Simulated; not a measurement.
# CF4 on InP (111), part 3 of 4

The task, for InP: prepare the clean (111) slab, then adsorb CF4 from several starts and take the binding apart.

DFT PBE+D3(BJ), scalar-relativistic, plane waves, PAW. Earlier steps stand in the parts before.

**5. The lowest end once more, with its density**

The COD entry's cell or inner coordinates are ideal or old and differ from later refinements, so a difference from it is no clean test against experiment.

File input.yaml:

```yaml
crystal:
  lattice:
    - [8.3347933232, 0.0, 0.0]
    - [-4.1673966616, 7.2181427532, 0.0]
    - [0.0, 0.0, 24.316531407]
  atoms:
    - { symbol: P, position: [0.5, 0.0, 0.3289942906] }
    - { symbol: P, position: [0.5, 0.5, 0.3289942906] }
    - { symbol: P, position: [0.0, 0.0, 0.3289942906] }
    - { symbol: P, position: [0.0, 0.5, 0.3289942906] }
    - { symbol: In, position: [0.1666666667, 0.8333333333, 0.3639773344] }
    - { symbol: In, position: [0.1666666667, 0.3333333333, 0.3639773344] }
    - { symbol: In, position: [0.6666666667, 0.8333333333, 0.3639773344] }
    - { symbol: In, position: [0.6666666667, 0.3333333333, 0.3639773344] }
    - { symbol: P, position: [0.6654870108, 0.8316089383, 0.4774195515] }
    - { symbol: P, position: [0.6388591074, 0.3183576163, 0.4759438531] }
    - { symbol: P, position: [0.178206357, 0.8583515338, 0.4759885132] }
    - { symbol: P, position: [0.1797122586, 0.3190370885, 0.4757291905] }
    - { symbol: In, position: [0.3189569843, 0.6590066041, 0.4883868213] }
    - { symbol: In, position: [0.331772253, 0.1648362516, 0.538074824] }
    - { symbol: In, position: [0.8383423806, 0.6582309567, 0.4889618411] }
    - { symbol: In, position: [0.8391844404, 0.1780590627, 0.4875580735] }
    - { symbol: F, position: [0.3932308229, 0.7067029375, 0.6274727249] }
    - { symbol: C, position: [0.4889855381, 0.658444174, 0.66123999] }
    - { symbol: F, position: [0.5600986938, 0.7811370022, 0.7022905389] }
    - { symbol: F, position: [0.3759290913, 0.4900928862, 0.6817640903] }
    - { symbol: F, position: [0.6262694981, 0.6566311692, 0.6333691658] }
    - { symbol: F, position: [0.7918799157, 1.1452395805, 0.6249325508] }
    - { symbol: C, position: [0.8358373463, 1.2962355826, 0.6551867898] }
    - { symbol: F, position: [0.6812340597, 1.2948230909, 0.6702509877] }
    - { symbol: F, position: [0.9291195564, 1.2962210932, 0.6997964058] }
    - { symbol: F, position: [0.941655632, 1.447869334, 0.6252362604] }
basis:
  ecutwfc: 420
kpoints:
  mp_grid: { grid: [2, 2, 1] }
hamiltonian:
  xc: pbe
  dispersion: d3bj
scf:
  occupations: { method: gaussian, width: 0.05 }
output:
  forces: true
  eigenvalues: true
  write_density: true
  volumetric_format: npy
efield:
  axis: 3
  dipole_correction: true
  ramp_width: 0.04
```

The run is started by

```
$ dft run input.yaml --threads 4 --pin off --max-ram 12288MiB --backend cpu --events-out ev --progress --plain --runs-dir out
```

What it wrote:

```text
Warning: RAYON_NUM_THREADS=4 ignored (pool sized by the plan → 4); use --threads N
[... 11 set-up lines as earlier in the session ...]
Crystal: 26 atoms, lattice volume = 1462.925 Å³
Basis set: ecut = 420 eV, 28449 PW (Γ), exchange–correlation on 120×120×360 points (8 copies of the dense FFT grid, shifted against one another)
Bands: 130, of which v1, the nominal top of the filled ones, is band 104 counted from 1 (103 counted from 0)
[... 2 set-up lines as earlier in the session ...]
k-points: 4
[... 12 set-up lines as earlier in the session ...]
SCF iter   1: F=—  HF=-57794.707674 eV  |F-HF|=—  |Δ(HF+E_count)|=         —  Δρ=3.10e-3  dr2=1.89e0  ethr=1.77e-3  p=-0.005 e·Å  D=-6.62e-4 V/Å  ΔV_dip=0.02 eV  dr2_dipole=8.91e-1  V_vac-E_F(+/−)=5.65/5.63 eV  ⟨swp⟩=7.2  Hψ=2372  notcnv=0  defer=62
efield: sawtooth ramp at fractional position 0.9956 (placed from the atoms, in the widest stretch of the axis that holds none; the zero of the levels goes with the place), width 0.0400; the density the first Hamiltonian is built on has a dipole p = -0.005 e·Å; the dipole correction subtracts the counter field D = -6.62e-4 V/Å, which shifts the + side's vacuum level by +0.02 eV against the − side's; the planar-averaged density in the ramp window peaks in size at 3.4e-5 e/Å³
preconditioner: auto → LDOS  [insulator: Δε(μ)=0.053 eV  Ē_g=13.045 eV  σ=0.050 eV  W_gap=0.55  n_scr=188 (ndim 8)  ℏωp=13.5 eV  f_vac=0.584  D(μ)=17.45/eV (n_scr^D=64)  ε∞_Penn≈2.1  β→1.0]
SCF iter   2: F=—  HF=-57794.465728 eV  |F-HF|=—  |Δ(HF+E_count)|=   2.42e-1  Δρ=2.72e-3  dr2=2.51e-1  ethr=9.10e-4  p=0.765 e·Å  D=9.46e-2 V/Å  ΔV_dip=-2.30 eV  dr2_dipole=1.24e-2  V_vac-E_F(+/−)=3.50/5.80 eV  ⟨swp⟩=3.0  Hψ=889  notcnv=0  defer=79
SCF iter   3: F=—  HF=-57794.436514 eV  |F-HF|=—  |Δ(HF+E_count)|=   2.92e-2  Δρ=1.81e-3  dr2=2.26e-1  ethr=1.21e-4  p=0.634 e·Å  D=7.84e-2 V/Å  ΔV_dip=-1.91 eV  dr2_dipole=5.72e-2  V_vac-E_F(+/−)=3.93/5.84 eV  ⟨swp⟩=3.0  Hψ=992  notcnv=0  defer=79
SCF iter   4: F=—  HF=-57794.421810 eV  |F-HF|=—  |Δ(HF+E_count)|=   1.47e-2  Δρ=9.53e-4  dr2=6.60e-2  ethr=1.09e-4  p=0.660 e·Å  D=8.16e-2 V/Å  ΔV_dip=-1.98 eV  dr2_dipole=1.54e-2  V_vac-E_F(+/−)=3.86/5.84 eV  ⟨swp⟩=2.0  Hψ=779  notcnv=0  defer=79
SCF iter   5: F=—  HF=-57794.417349 eV  |F-HF|=—  |Δ(HF+E_count)|=   4.46e-3  Δρ=7.42e-4  dr2=2.83e-2  ethr=3.17e-5  p=0.708 e·Å  D=8.75e-2 V/Å  ΔV_dip=-2.13 eV  dr2_dipole=2.65e-3  V_vac-E_F(+/−)=3.73/5.86 eV  ⟨swp⟩=2.0  Hψ=592  notcnv=0  defer=79
SCF iter   6: F=—  HF=-57794.414983 eV  |F-HF|=—  |Δ(HF+E_count)|=   2.37e-3  Δρ=5.40e-4  dr2=1.69e-2  ethr=1.36e-5  p=0.725 e·Å  D=8.96e-2 V/Å  ΔV_dip=-2.18 eV  dr2_dipole=1.23e-3  V_vac-E_F(+/−)=3.69/5.87 eV  ⟨swp⟩=2.0  Hψ=926  notcnv=0  defer=79
SCF iter   7: F=—  HF=-57794.413027 eV  |F-HF|=—  |Δ(HF+E_count)|=   1.96e-3  Δρ=3.80e-4  dr2=7.49e-3  ethr=8.13e-6  p=0.734 e·Å  D=9.08e-2 V/Å  ΔV_dip=-2.21 eV  dr2_dipole=1.66e-4  V_vac-E_F(+/−)=3.67/5.87 eV  ⟨swp⟩=2.0  Hψ=651  notcnv=0  defer=79
SCF iter   8: F=—  HF=-57794.412091 eV  |F-HF|=—  |Δ(HF+E_count)|=   9.36e-4  Δρ=2.59e-4  dr2=2.36e-3  ethr=3.60e-6  p=0.735 e·Å  D=9.10e-2 V/Å  ΔV_dip=-2.21 eV  dr2_dipole=1.42e-5  V_vac-E_F(+/−)=3.66/5.88 eV  ⟨swp⟩=2.0  Hψ=769  notcnv=0  defer=79
SCF iter   9: F=—  HF=-57794.411995 eV  |F-HF|=—  |Δ(HF+E_count)|=   9.58e-5  Δρ=1.94e-4  dr2=8.38e-4  ethr=1.13e-6  p=0.729 e·Å  D=9.02e-2 V/Å  ΔV_dip=-2.19 eV  dr2_dipole=1.42e-6  V_vac-E_F(+/−)=3.68/5.87 eV  ⟨swp⟩=2.0  Hψ=859  notcnv=0  defer=79
SCF iter  10: F=—  HF=-57794.412078 eV  |F-HF|=—  |Δ(HF+E_count)|=   8.30e-5  Δρ=1.14e-4  dr2=2.72e-4  ethr=4.03e-7  p=0.725 e·Å  D=8.96e-2 V/Å  ΔV_dip=-2.18 eV  dr2_dipole=1.13e-6  V_vac-E_F(+/−)=3.69/5.87 eV  ⟨swp⟩=2.0  Hψ=859  notcnv=0  defer=79
SCF iter  11: F=—  HF=-57794.412101 eV  |F-HF|=—  |Δ(HF+E_count)|=   2.29e-5  Δρ=4.82e-5  dr2=8.58e-5  ethr=1.31e-7  p=0.724 e·Å  D=8.95e-2 V/Å  ΔV_dip=-2.18 eV  dr2_dipole=1.90e-7  V_vac-E_F(+/−)=3.69/5.87 eV  ⟨swp⟩=2.0  Hψ=855  notcnv=0  defer=79
SCF iter  12: F=—  HF=-57794.411574 eV  |F-HF|=—  |Δ(HF+E_count)|=   5.27e-4  Δρ=2.22e-5  dr2=2.21e-5  ethr=4.12e-8  p=0.723 e·Å  D=8.94e-2 V/Å  ΔV_dip=-2.17 eV  dr2_dipole=7.13e-9  V_vac-E_F(+/−)=3.70/5.87 eV  ⟨swp⟩=2.0  Hψ=767  notcnv=0  defer=79
SCF iter  13: F=—  HF=-57794.411573 eV  |F-HF|=—  |Δ(HF+E_count)|=   4.70e-7  Δρ=1.27e-5  dr2=6.39e-6  ethr=1.06e-8  p=0.723 e·Å  D=8.94e-2 V/Å  ΔV_dip=-2.17 eV  dr2_dipole=2.93e-9  V_vac-E_F(+/−)=3.70/5.87 eV  ⟨swp⟩=2.0  Hψ=764  notcnv=0  defer=79
SCF iter  14: F=—  HF=-57794.411575 eV  |F-HF|=—  |Δ(HF+E_count)|=   1.57e-6  Δρ=9.53e-6  dr2=2.01e-6  ethr=3.07e-9  p=0.723 e·Å  D=8.94e-2 V/Å  ΔV_dip=-2.17 eV  dr2_dipole=8.12e-9  V_vac-E_F(+/−)=3.70/5.87 eV  ⟨swp⟩=2.0  Hψ=855  notcnv=0  defer=79
SCF iter  15: F=—  HF=-57794.411575 eV  |F-HF|=—  |Δ(HF+E_count)|=   1.74e-7  Δρ=4.90e-6  dr2=8.18e-7  ethr=9.64e-10  p=0.723 e·Å  D=8.94e-2 V/Å  ΔV_dip=-2.17 eV  dr2_dipole=2.85e-9  V_vac-E_F(+/−)=3.70/5.87 eV  ⟨swp⟩=2.0  Hψ=859  notcnv=0  defer=79
SCF iter  16: F=—  HF=-57794.411575 eV  |F-HF|=—  |Δ(HF+E_count)|=   2.23e-7  Δρ=3.03e-6  dr2=4.42e-7  ethr=3.93e-10  p=0.723 e·Å  D=8.94e-2 V/Å  ΔV_dip=-2.17 eV  dr2_dipole=7.10e-9  V_vac-E_F(+/−)=3.70/5.87 eV  ⟨swp⟩=2.0  Hψ=769  notcnv=0  defer=79
SCF iter  17: F=—  HF=-57794.411575 eV  |F-HF|=—  |Δ(HF+E_count)|=   1.26e-7  Δρ=2.81e-6  dr2=2.29e-7  ethr=2.13e-10  p=0.723 e·Å  D=8.94e-2 V/Å  ΔV_dip=-2.17 eV  dr2_dipole=1.79e-8  V_vac-E_F(+/−)=3.70/5.87 eV  ⟨swp⟩=2.0  Hψ=767  notcnv=0  defer=79
SCF iter  18: F=—  HF=-57794.411575 eV  |F-HF|=—  |Δ(HF+E_count)|=   1.45e-9  Δρ=1.71e-6  dr2=1.20e-7  ethr=1.10e-10  p=0.723 e·Å  D=8.94e-2 V/Å  ΔV_dip=-2.17 eV  dr2_dipole=8.97e-9  V_vac-E_F(+/−)=3.70/5.87 eV  ⟨swp⟩=2.0  Hψ=792  notcnv=0  defer=79
SCF iter  19: F=-57794.411575 eV  HF=-57794.411575 eV  |F-HF|=4.01e-8  |Δ(HF+E_count)|=   4.61e-9  Δρ=1.20e-6  dr2=6.98e-8  ethr=4.81e-11  p=0.723 e·Å  D=8.94e-2 V/Å  ΔV_dip=-2.17 eV  dr2_dipole=7.26e-9  V_vac-E_F(+/−)=3.70/5.87 eV  ⟨swp⟩=24.2  Hψ=3648  notcnv=0
SCF 1 converged in 19 iterations: F = -57794.411575 eV  dr2 = 6.98e-8
SCF converged after 19 iterations
Free energy (F): -57794.411575 eV
Harris-Foulkes:  -57794.411575 eV  (|F-HF|=4.01e-8)
Internal energy: -57794.375625 eV  (E = F + TS)
E sigma→0 (E₀):  -57794.393600 eV
Entropy (-TS):   -0.035950 eV (-1.383 meV/atom)
Fermi energy:    -0.631197 eV
Dipole field:    D = 0.089396 V/Å  (p = 0.722733 e·Å, saw-weighted, corrected)
Work function:   Φ+ = 3.6968 eV   Φ− = 5.8706 eV
Levels:          The Fermi level and band energies are counted from a zero that moves with the ramp; work functions are not
--- Per-component energies (eV) ---
  E_band       = -2474.655809
  E_kinetic    = 4309.155359
  E_local      = -105401.974164  (includes V_loc(G=0)·N_el)
  E_nonlocal   = 3845.147367
  E_hartree    = 49990.801738
  E_xc         = -2929.944423
  E_vxc        = -2192.451819  (∫ρ·V_xc dr)
  E_paw        = -39593.894809  (= ΣΔE_a)
  E_vpaw       = -3025.044172  (= ΣTr[D̂ρ^β])
  E_aug_tail   = 0.016599  (compensation charges beyond the density's cutoff)
  E_efield     = 0.032305  (sawtooth field / dipole correction)
  E_vefield    = 8.892957  (∫n·V_field dr)
  E_ewald      = 31989.975384
  E_disp       = -3.690981  (pairwise vdW)
  E_smearing   = -0.035950  (= −TS)
  E_closure    = 0.000000  (closes the sum)
  Σ components = -57794.411575   (vs F -57794.411575, Δ=0.00e0)
--- Forces (eV/Å), atoms counted from 1 ---
  atom   1  P      0.04965024    -0.03413278     0.04023790
  atom   2  P      0.00085790     0.05779197     0.03028408
  atom   3  P     -0.05172082    -0.03241557     0.03666513
  atom   4  P      0.00033476    -0.00559139     0.19084876
  atom   5  In    -0.00589131     0.17416758    -0.06857429
  atom   6  In     0.15561819    -0.08242145    -0.08517299
  atom   7  In     0.00415133    -0.00892771    -0.06462273
  atom   8  In    -0.15671801    -0.07773592    -0.07027926
  atom   9  P      0.00379562    -0.00268829    -0.01435908
  atom  10  P     -0.00533177    -0.00178058     0.00181524
  atom  11  P      0.00062323     0.00673064     0.00092100
  atom  12  P      0.00146314    -0.00195817     0.00811175
  atom  13  In    -0.00083975    -0.00013920    -0.00218120
  atom  14  In     0.00252735    -0.00081964    -0.01626914
  atom  15  In     0.00073110    -0.00259512     0.00463586
  atom  16  In    -0.00414862     0.00444175     0.00305773
  atom  17  F      0.00260265     0.00998798     0.00985316
  atom  18  C      0.03427685    -0.01810123     0.00512603
  atom  19  F     -0.01060907    -0.01157300    -0.01535415
  atom  20  F      0.01122850     0.02580340    -0.01250547
  atom  21  F     -0.03108495    -0.00592530     0.01398275
  atom  22  F      0.00455163     0.00162407     0.01127075
  atom  23  C     -0.01602480     0.02641805    -0.01110579
  atom  24  F      0.01626493     0.00070358    -0.00467083
  atom  25  F      0.00019354    -0.00587224    -0.00442593
  atom  26  F     -0.00647822    -0.01498513     0.01267902
  max |Σ_I F_I| component: 3.17e-5 eV/Å
--- Band table (eV) ---
  k-point 0: bands = ["-31.6793", "-31.6320", "-28.7894", "-28.7804", "-28.7765", "-28.7479", "-28.7311", "-28.7293", "-15.7265", "-15.6959", "-15.6816", "-15.6762", "-15.5769", "-15.5756", "-15.5582", "-15.5528", "-15.5388", "-15.5318", "-15.5129", "-15.5062", "-15.5035", "-15.4956", "-15.4307", "-15.3391", "-15.2710", "-14.8947", "-14.8932", "-14.8018", "-14.8008", "-14.7874", "-14.7007", "-14.7006", "-14.6979", "-14.6588", "-14.5836", "-14.5832", "-14.5741", "-14.5734", "-14.5607", "-14.5533", "-14.5450", "-14.5445", "-14.4951", "-14.4865", "-14.4861", "-14.4739", "-14.4739", "-14.4383", "-14.4346", "-14.4343", "-12.9276", "-12.8990", "-12.8794", "-12.8660", "-12.8482", "-12.8286", "-11.8777", "-10.6070", "-10.5864", "-10.5827", "-10.5062", "-9.3999", "-9.3702", "-9.3695", "-9.2302", "-9.2170", "-9.1521", "-9.1353", "-8.7736", "-8.7189", "-8.7027", "-8.6429", "-8.5677", "-8.5219", "-7.4945", "-7.4620", "-7.4542", "-7.4286", "-7.3895", "-7.3819", "-6.7363", "-6.7349", "-6.4860", "-5.7642", "-5.7617", "-5.7419", "-4.8646", "-3.2317", "-3.0131", "-3.0114", "-2.9044", "-2.7950", "-2.7917", "-2.3961", "-1.7730", "-1.7722", "-1.7707", "-1.7173", "-1.7127", "-1.3921", "-1.2460", "-1.2381", "-0.6282", "-0.5953", "-0.5947", "-0.0218", "0.6180", "0.6441", "0.7254", "0.7793", "0.9738", "1.4539", "1.5632", "1.7610", "1.7648", "2.0893", "2.4257", "2.9746", "3.0141", "3.0427", "3.4799", "3.4870", "3.6133", "3.9516", "3.9734", "4.2328", "4.3227", "4.3251", "4.4736", "4.6190"]
  k-point 1: bands = ["-31.6784", "-31.6329", "-28.7884", "-28.7806", "-28.7764", "-28.7480", "-28.7315", "-28.7297", "-15.7166", "-15.6942", "-15.6680", "-15.6621", "-15.5904", "-15.5785", "-15.5693", "-15.5481", "-15.5345", "-15.5261", "-15.5228", "-15.5107", "-15.5048", "-15.4939", "-15.4460", "-15.3314", "-15.2791", "-14.8943", "-14.8923", "-14.8019", "-14.8009", "-14.7874", "-14.6849", "-14.6845", "-14.6730", "-14.6668", "-14.5897", "-14.5832", "-14.5810", "-14.5695", "-14.5611", "-14.5575", "-14.5536", "-14.5491", "-14.4912", "-14.4839", "-14.4808", "-14.4776", "-14.4674", "-14.4536", "-14.4490", "-14.4450", "-12.9246", "-12.9224", "-12.8802", "-12.8621", "-12.8453", "-12.8129", "-11.3945", "-11.3220", "-10.6158", "-10.5792", "-10.1035", "-10.0902", "-9.3972", "-9.3748", "-9.2519", "-9.2191", "-9.1578", "-9.1019", "-8.7493", "-8.7073", "-8.6944", "-8.6447", "-8.5892", "-8.5507", "-7.4887", "-7.4601", "-7.4469", "-7.4290", "-7.3939", "-7.3836", "-6.4339", "-6.2686", "-5.4822", "-5.4409", "-5.2821", "-5.0295", "-4.5280", "-4.1799", "-4.0158", "-3.8533", "-3.0655", "-2.9435", "-2.9107", "-2.8177", "-2.8003", "-2.6531", "-2.5206", "-2.2997", "-1.6261", "-1.2635", "-1.2464", "-1.2446", "-0.9810", "-0.8940", "-0.6201", "0.8302", "0.9880", "1.0441", "1.2063", "1.4276", "1.9942", "2.1724", "2.4405", "2.6471", "2.6660", "2.7995", "3.0254", "3.1778", "3.3716", "3.5106", "3.6202", "3.7634", "3.9135", "3.9899", "4.1918", "4.3041", "4.3676", "4.4520", "4.5813", "4.6119"]
  k-point 2: bands = ["-31.6785", "-31.6329", "-28.7887", "-28.7806", "-28.7761", "-28.7484", "-28.7313", "-28.7295", "-15.7172", "-15.6927", "-15.6693", "-15.6620", "-15.5896", "-15.5795", "-15.5680", "-15.5490", "-15.5346", "-15.5280", "-15.5205", "-15.5099", "-15.5053", "-15.4941", "-15.4463", "-15.3244", "-15.2860", "-14.8950", "-14.8916", "-14.8018", "-14.8010", "-14.7874", "-14.6850", "-14.6845", "-14.6733", "-14.6666", "-14.5894", "-14.5825", "-14.5812", "-14.5697", "-14.5615", "-14.5571", "-14.5540", "-14.5491", "-14.4912", "-14.4840", "-14.4809", "-14.4772", "-14.4676", "-14.4536", "-14.4488", "-14.4451", "-12.9288", "-12.9234", "-12.8784", "-12.8642", "-12.8440", "-12.8091", "-11.3948", "-11.3223", "-10.6172", "-10.5764", "-10.1039", "-10.0895", "-9.3980", "-9.3748", "-9.2408", "-9.2268", "-9.1386", "-9.1144", "-8.7568", "-8.7169", "-8.6952", "-8.6461", "-8.5910", "-8.5382", "-7.4905", "-7.4736", "-7.4487", "-7.4303", "-7.3935", "-7.3676", "-6.4339", "-6.2708", "-5.4836", "-5.4358", "-5.2921", "-5.0170", "-4.5394", "-4.1736", "-4.0183", "-3.8510", "-3.0628", "-2.9421", "-2.9062", "-2.8193", "-2.8029", "-2.6455", "-2.5208", "-2.3057", "-1.6291", "-1.2646", "-1.2457", "-1.2385", "-0.9843", "-0.8955", "-0.6234", "0.8378", "0.9793", "1.0309", "1.2309", "1.4257", "1.9928", "2.1755", "2.4354", "2.6337", "2.6618", "2.7947", "2.9913", "3.2352", "3.3823", "3.5131", "3.6109", "3.7762", "3.8809", "4.0695", "4.1466", "4.2839", "4.3569", "4.4652", "4.5824", "4.6023"]
  k-point 3: bands = ["-31.6788", "-31.6325", "-28.7892", "-28.7803", "-28.7764", "-28.7480", "-28.7315", "-28.7292", "-15.7192", "-15.6886", "-15.6733", "-15.6616", "-15.5873", "-15.5784", "-15.5662", "-15.5520", "-15.5352", "-15.5314", "-15.5173", "-15.5077", "-15.5051", "-15.4954", "-15.4473", "-15.3281", "-15.2823", "-14.8940", "-14.8925", "-14.8020", "-14.8008", "-14.7874", "-14.6850", "-14.6843", "-14.6733", "-14.6666", "-14.5895", "-14.5831", "-14.5806", "-14.5696", "-14.5613", "-14.5572", "-14.5541", "-14.5491", "-14.4911", "-14.4839", "-14.4811", "-14.4774", "-14.4675", "-14.4534", "-14.4487", "-14.4453", "-12.9301", "-12.9023", "-12.8808", "-12.8629", "-12.8482", "-12.8247", "-11.3983", "-11.3186", "-10.6141", "-10.5797", "-10.1048", "-10.0886", "-9.3984", "-9.3743", "-9.2273", "-9.2035", "-9.1566", "-9.1373", "-8.7769", "-8.6972", "-8.6876", "-8.6451", "-8.6145", "-8.5180", "-7.4876", "-7.4719", "-7.4550", "-7.4260", "-7.3945", "-7.3690", "-6.4316", "-6.2681", "-5.4842", "-5.4369", "-5.3017", "-5.0093", "-4.5464", "-4.1690", "-4.0200", "-3.8505", "-3.0644", "-2.9388", "-2.9041", "-2.8175", "-2.8048", "-2.6472", "-2.5248", "-2.3022", "-1.6295", "-1.2654", "-1.2449", "-1.2362", "-0.9844", "-0.8932", "-0.6256", "0.8866", "0.9147", "1.0331", "1.2394", "1.4337", "1.9887", "2.1664", "2.4467", "2.6391", "2.6659", "2.7949", "3.0050", "3.2230", "3.3797", "3.4978", "3.6221", "3.7811", "3.8892", "4.0132", "4.1620", "4.2863", "4.3484", "4.4286", "4.5753", "4.5884"]
```

It took 8 s on 4 threads of AMD EPYC 9R45 (Zen 5), shared host; peak memory 3.9 GiB.

From the log: work function 3.70 eV (top face), 5.87 eV (bottom face); dipole along +c 0.723 e·Å per cell.

Density in a lattice plane of the grid's cell (edges 8.33 and 24.32 Å, at 0.657 of the third edge), which holds In and C and F. It is the smooth density of the valence electrons, not physical close to the nuclei.

Values in e/Å³, 12 rows by 6 columns:
```
0.00 0.00 0.00 0.00 0.00 0.00
0.00 0.00 0.00 0.00 0.00 0.00
0.00 0.00 0.00 0.02 0.00 0.00
0.00 0.00 0.20 1.56 0.46 0.00
0.01 0.00 0.09 0.02 0.05 0.01
0.19 0.23 8.50 0.18 0.20 9.27
0.05 0.05 0.03 0.05 0.05 0.03
0.25 0.21 0.02 0.25 0.21 0.02
0.01 0.01 0.00 0.01 0.01 0.00
0.00 0.00 0.00 0.00 0.00 0.00
0.00 0.00 0.00 0.00 0.00 0.00
0.00 0.00 0.00 0.00 0.00 0.00
```
Columns run along the first of these edges and rows up along the second, over one cell in 6 and 12 even steps from the bottom left corner. Atoms in the plane (fractional): In at (0.32, 0.49), In at (0.84, 0.49), C at (0.49, 0.66), F at (0.63, 0.63).

(Part 3 of 4 ends here.)
